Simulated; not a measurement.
# BH3Br (doublet): correlated methods under varied settings at distance Br1–H2 along a hydrogen transfer = 1.518 Å, part 2 of 2

Gaussian basis; the settings change from run to run. Earlier steps stand in the parts before.

## 7. CCSD on ROHF/cc-pVDZ

Contents of in.yaml:

```yaml
crystal:
  periodic: [false, false, false]
  atoms:
    - {symbol: Br, position_ang: [-0.428201, 0.000000, 0.000000]}
    - {symbol: H, position_ang: [1.089799, 0.000000, 0.000000]}
    - {symbol: B, position_ang: [2.501799, 0.000000, 0.000000]}
    - {symbol: H, position_ang: [3.010872, 0.000000, 1.077008]}
    - {symbol: H, position_ang: [3.010872, 0.000000, -1.077008]}
basis:
  gaussian: {orbitals: cc-pVDZ, fitting: {mean_field: def2-universal-jkfit}}
magnetization: {spin_polarized: false, initial_magnetization: 1}
correlation: {method: ccsd, electrons: valence}
```

On the command line:

```sh
$ dft run in.yaml --threads 1 --pin off --events-out ev --progress --plain --max-ram 2393MiB
```

Output:

```text
Functional definition: HF
  name "HF"
  cite "Fock, Z. Phys. 61, 126 (1930) doi:10.1007/BF01340294"
  parent pbe
  exchange = exact_x
  correlation = 0
395 factors; integrals over basis functions are off by at most 2.6e-1 eV
mean field evaluation 1: about -70713.5227 eV, gradient 1.3e1 eV
mean field evaluation 2: about -70714.3430 eV, gradient 5.5e0 eV
mean field evaluation 4: about -70714.4804 eV, gradient 1.6e-1 eV
mean field evaluation 8: about -70714.4811 eV, gradient 1.9e-6 eV
mean field evaluation 16: about -70712.5446 eV, gradient 3.6e-1 eV
mean field evaluation 32: about -70711.6528 eV, gradient 5.2e-2 eV
mean field -70714.48110807 eV, -2598.7092487249 hartree, gradient 1.9e-6 eV, S^2 0.750000; 3 other end points of the search recorded, 0 dependent functions left out
mean field evaluation 64: about -70714.6764 eV, gradient 1.3e-3 eV
determinant -70714.48110807 eV, -2598.7092487249 hartree, with singles and doubles -70721.47210242 eV, -2598.9661630283 hartree
determinant -70712.54641913 eV, -2598.6381502176 hartree, with singles and doubles -70719.72381772 eV, -2598.9019147509 hartree
determinant -70711.69191356 eV, -2598.6067477170 hartree, with singles and doubles -70718.63463857 eV, -2598.8618881553 hartree
determinant -70711.65277539 eV, -2598.6053094158 hartree, with singles and doubles -70718.59317497 eV, -2598.8603643961 hartree
10 core orbitals not correlated: weight in the atoms' cores, before any rotation towards them, 1.000 or more for the frozen orbitals, at most 0.000 for the correlated occupied ones
reference -70714.48110807 eV, -2598.7092487249 hartree; 12, 11 occupied and 34, 35 virtual orbitals, 395 factors
second order -6.04300650 eV of doubles, -0.10493475 eV of singles
cycle   1  -6.99092163 eV  change    7.3e-5 eV  update   4.8e-4
cycle   2  -6.99092657 eV  change   -4.9e-6 eV  update   2.8e-4
cycle   3  -6.99085422 eV  change    7.2e-5 eV  update   1.5e-4
cycle   4  -6.99086683 eV  change   -1.3e-5 eV  update   4.1e-5
cycle   5  -6.99091339 eV  change   -4.7e-5 eV  update   1.3e-5
cycle   6  -6.99092682 eV  change   -1.3e-5 eV  update   4.2e-6
Total energy: -70721.47203489 eV, -2598.9661605469 hartree
```

It took 3.4 s on 1 thread of Intel Xeon 6975P-C, shared host.

From the report: correlation -6.9909 eV; T1 0.012; largest double amplitude 0.04.

## 8. BCCD(T)/cc-pVDZ

in.yaml, as its differences from that of step 7:

```diff
@@ -9,4 +9,6 @@
 basis:
-  gaussian: {orbitals: cc-pVDZ, fitting: {mean_field: def2-universal-jkfit}}
+  gaussian: {orbitals: cc-pVDZ}
 magnetization: {spin_polarized: false, initial_magnetization: 1}
-correlation: {method: ccsd, electrons: valence}
+hamiltonian: {xc: {name: B3LYP}}
+correlation: {method: bccd_t, electrons: outside_noble_gas}
+output: {forces: true}
```

Same command.

Output:

```text
Functional definition: B3LYP
  name "B3LYP"
  cite "Stephens, Devlin, Chabalowski & Frisch, J. Phys. Chem. 98, 11623 (1994) doi:10.1021/j100096a001"
  cite "Becke, Phys. Rev. A 38, 3098 (1988) doi:10.1103/PhysRevA.38.3098"
  cite "Lee, Yang & Parr, Phys. Rev. B 37, 785 (1988) doi:10.1103/PhysRevB.37.785"
  cite "Vosko, Wilk & Nusair, Can. J. Phys. 58, 1200 (1980) doi:10.1139/p80-159"
  parameter a0 = 0.2
  parameter ax = 0.72
  parameter ac = 0.81
  exchange = (1 - a0 - ax)*slater_x + ax*b88_x + a0*exact_x
  correlation = (1 - ac)*vwn_rpa_c + ac*lyp_c
576 factors; integrals over basis functions are off by at most 1.2e-3 eV
mean field evaluation 1: about -70768.4354 eV, gradient 8.9e0 eV
mean field evaluation 2: about -70768.4976 eV, gradient 8.8e0 eV
mean field evaluation 4: about -70768.8284 eV, gradient 2.0e0 eV
mean field evaluation 8: about -70768.8469 eV, gradient 3.9e-2 eV
mean field evaluation 16: about -70768.8469 eV, gradient 1.0e-5 eV
mean field -70768.84689024 eV, -2600.7071543692 hartree, gradient 1.3e-6 eV, S^2 0.750000; 2 other end points of the search recorded, 0 dependent functions left out
mean field evaluation 32: about -70714.6692 eV, gradient 5.4e-1 eV
15 core orbitals not correlated: weight in the atoms' cores, before any rotation towards them, 1.000 or more for the frozen orbitals, at most 0.000 for the correlated occupied ones
reference -70714.18245608 eV, -2598.6982734664 hartree; 7, 6 occupied and 34, 35 virtual orbitals, 576 factors
second order -5.80594484 eV of doubles, -0.24562045 eV of singles
cycle   1  -6.62923948 eV  change   -5.8e-1 eV  update   5.7e-2
cycle   2  -6.78355623 eV  change   -1.5e-1 eV  update   1.9e-2
cycle   3  -6.83443734 eV  change   -5.1e-2 eV  update   7.7e-3
cycle   4  -6.83542779 eV  change   -9.9e-4 eV  update   2.4e-3
cycle   5  -6.83521197 eV  change    2.2e-4 eV  update   1.0e-3
cycle   6  -6.83518497 eV  change    2.7e-5 eV  update   4.8e-4
cycle   7  -6.83518049 eV  change    4.5e-6 eV  update   1.9e-4
cycle   8  -6.83523318 eV  change   -5.3e-5 eV  update   7.9e-5
cycle   9  -6.83523490 eV  change   -1.7e-6 eV  update   2.5e-5
cycle  10  -6.83522810 eV  change    6.8e-6 eV  update   7.3e-6
cycle  11  -6.83522905 eV  change   -9.5e-7 eV  update   2.6e-6
cycle  12  -6.83522943 eV  change   -3.8e-7 eV  update   9.1e-7
cycle  13  -6.83523008 eV  change   -6.5e-7 eV  update   3.7e-7
perturbative correction -0.12471781 eV, -0.0045832948 hartree
the calculation of the forces begins
Total energy: -70721.14240396 eV, -2598.9540468337 hartree
Atom 0 at    -0.428201     0.000000     0.000000 Å, force    -2.493925     0.000000    -0.000000 eV/Å
Atom 1 at     1.089799     0.000000     0.000000 Å, force     2.155102    -0.000000     0.000000 eV/Å
Atom 2 at     2.501799     0.000000     0.000000 Å, force    -0.014944    -0.000000     0.000000 eV/Å
Atom 3 at     3.010872     0.000000     1.077008 Å, force     0.176883    -0.000000     0.248829 eV/Å
Atom 4 at     3.010872     0.000000    -1.077008 Å, force     0.176883     0.000000    -0.248829 eV/Å
Dipole moment:     0.486763    -0.000000    -0.000000 e Å
```

Wall time 7 s (1 thread of Intel Xeon 6975P-C, shared host); peak memory 0.26 GiB.

From the report: correlation -6.9599 eV; largest double amplitude 0.04.

## 9. CCSDT(Q)/STO-3G

in.yaml, as its differences from that of step 8:

```diff
@@ -9,6 +9,6 @@
 basis:
-  gaussian: {orbitals: cc-pVDZ}
-magnetization: {spin_polarized: false, initial_magnetization: 1}
+  gaussian: {orbitals: STO-3G}
+magnetization: {spin_polarized: true, initial_magnetization: 1}
 hamiltonian: {xc: {name: B3LYP}}
-correlation: {method: bccd_t, electrons: outside_noble_gas}
+correlation: {method: ccsdt_q, electrons: outside_noble_gas}
 output: {forces: true}
```

The command is unchanged.

Output:

```text
Functional definition: B3LYP
  name "B3LYP"
  cite "Stephens, Devlin, Chabalowski & Frisch, J. Phys. Chem. 98, 11623 (1994) doi:10.1021/j100096a001"
  cite "Becke, Phys. Rev. A 38, 3098 (1988) doi:10.1103/PhysRevA.38.3098"
  cite "Lee, Yang & Parr, Phys. Rev. B 37, 785 (1988) doi:10.1103/PhysRevB.37.785"
  cite "Vosko, Wilk & Nusair, Can. J. Phys. 58, 1200 (1980) doi:10.1139/p80-159"
  parameter a0 = 0.2
  parameter ax = 0.72
  parameter ac = 0.81
  exchange = (1 - a0 - ax)*slater_x + ax*b88_x + a0*exact_x
  correlation = (1 - ac)*vwn_rpa_c + ac*lyp_c
329 factors; integrals over basis functions are off by at most 5.4e-8 eV
mean field evaluation 1: about -69992.3325 eV, gradient 8.1e0 eV
mean field evaluation 2: about -69992.3045 eV, gradient 8.1e0 eV
mean field evaluation 4: about -69993.0021 eV, gradient 6.0e-1 eV
mean field evaluation 8: about -69993.0079 eV, gradient 5.1e-3 eV
mean field evaluation 16: about -69985.7334 eV, gradient 1.1e1 eV
mean field -69993.00792837 eV, -2572.1955984027 hartree, gradient 1.6e-6 eV, S^2 0.753035; 0 other end points of the search recorded, 0 dependent functions left out
15 core orbitals not correlated: weight in the atoms' cores, before any rotation towards them, 0.999 or more for the frozen orbitals, at most 0.000 for the correlated occupied ones
reference -69950.61261184 eV, -2570.6375992571 hartree; 7, 6 occupied and 4, 5 virtual orbitals, 329 factors
second order -1.13599132 eV of doubles, -0.08356862 eV of singles
cycle   1  -1.52442169 eV  change   -3.1e-1 eV  update   4.7e-2
cycle   2  -1.68402385 eV  change   -1.6e-1 eV  update   2.1e-2
cycle   3  -1.72098524 eV  change   -3.7e-2 eV  update   1.0e-2
cycle   4  -1.72510215 eV  change   -4.1e-3 eV  update   3.6e-3
cycle   5  -1.72617388 eV  change   -1.1e-3 eV  update   1.6e-3
cycle   6  -1.72621931 eV  change   -4.5e-5 eV  update   3.8e-4
cycle   7  -1.72618243 eV  change    3.7e-5 eV  update   2.1e-4
cycle   8  -1.72615377 eV  change    2.9e-5 eV  update   9.2e-5
cycle   9  -1.72616029 eV  change   -6.5e-6 eV  update   4.8e-5
cycle  10  -1.72616764 eV  change   -7.3e-6 eV  update   2.3e-5
cycle  11  -1.72616158 eV  change    6.1e-6 eV  update   1.1e-5
cycle  12  -1.72616102 eV  change    5.7e-7 eV  update   4.7e-6
cycle  13  -1.72616088 eV  change    1.3e-7 eV  update   2.6e-6
cycle  14  -1.72616146 eV  change   -5.8e-7 eV  update   1.8e-6
cycle  15  -1.72616231 eV  change   -8.6e-7 eV  update   9.9e-7
cycle  16  -1.72616288 eV  change   -5.7e-7 eV  update   4.4e-7
perturbative correction -0.00032892 eV, -0.0000120876 hartree
the calculation of the forces begins
Total energy: -69952.33910365 eV, -2570.7010466605 hartree
Atom 0 at    -0.428201     0.000000     0.000000 Å, force    -3.491682    -0.000000    -0.000000 eV/Å
Atom 1 at     1.089799     0.000000     0.000000 Å, force     3.408036    -0.000000    -0.000000 eV/Å
Atom 2 at     2.501799     0.000000     0.000000 Å, force    -0.293684     0.000000     0.000000 eV/Å
Atom 3 at     3.010872     0.000000     1.077008 Å, force     0.188665     0.000000    -0.310964 eV/Å
Atom 4 at     3.010872     0.000000    -1.077008 Å, force     0.188665     0.000000     0.310964 eV/Å
Dipole moment:     0.376330     0.000000    -0.000000 e Å
```

Run time: 8 s. Hardware: 1 thread of Intel Xeon 6975P-C, shared host; peak memory 0.3 GiB.

From the report: ⟨S²⟩ of the determinant 0.753 (pure doublet: 0.75); correlation -1.7265 eV; T1 0.013; largest double amplitude 0.08. The orbitals are Kohn-Sham ones, so correlation energy and T1 don't compare with those on Hartree-Fock orbitals.

## 10. The runs in one table

Where basis and cores are those of an earlier UCCSDT(Q)/cc-pVDZ run (-70721.3020 eV), and the state is the same kind, the miss against it is given. † marks a result that the program doubts.

```tsv
level	correlated	functions	energy (eV)	from UCCSDT(Q) (meV)	time
MP2 on UHF/cc-pVDZ (relativity set)	valence	56	-71391.7047		0.51 s
HF/cc-pVDZ		56	-70714.6774	6624.6	0.75 s
CISD/6-31G* (relativity set)	outside noble gas	56	-71397.0783		3.1 s
CCSD(T) on UHF/cc-pVDZ	outside noble gas	56	-70721.2727	29.4	2.5 s
NEVPT2(1,5)/cc-pVDZ †	outside noble gas	56	-70720.2650	1037.1	0.99 s
CCSD on ROHF/cc-pVDZ	valence	56	-70721.4720		3.4 s
BCCD(T)/cc-pVDZ (on B3LYP orbitals)	outside noble gas	56	-70721.1424	159.6	7 s
CCSDT(Q)/STO-3G (on B3LYP orbitals)	outside noble gas	26	-69952.3391		8 s
```

## 11. Summary of results

The summary covers parts 1 to 2.

| quantity | value |
| --- | --- |
| runs | 8 |
| quickest | MP2 on UHF/cc-pVDZ (relativity set), 0.51 s |
| slowest | CCSDT(Q)/STO-3G (on B3LYP orbitals), 8 s |

**Reading.** Total energies in different bases, with other cores or another treatment of relativity can't be set against each other. CCSDT(Q)/STO-3G (on B3LYP orbitals) took 16 times as long as MP2 on UHF/cc-pVDZ (relativity set); the jobs differ in more than the method. Among the correlated runs with a miss given, it spans +29 to +1037 meV. Hartree-Fock, CASSCF and CASCI lack dynamic correlation by design. Cores frozen from Kohn-Sham orbitals shift the total energy.
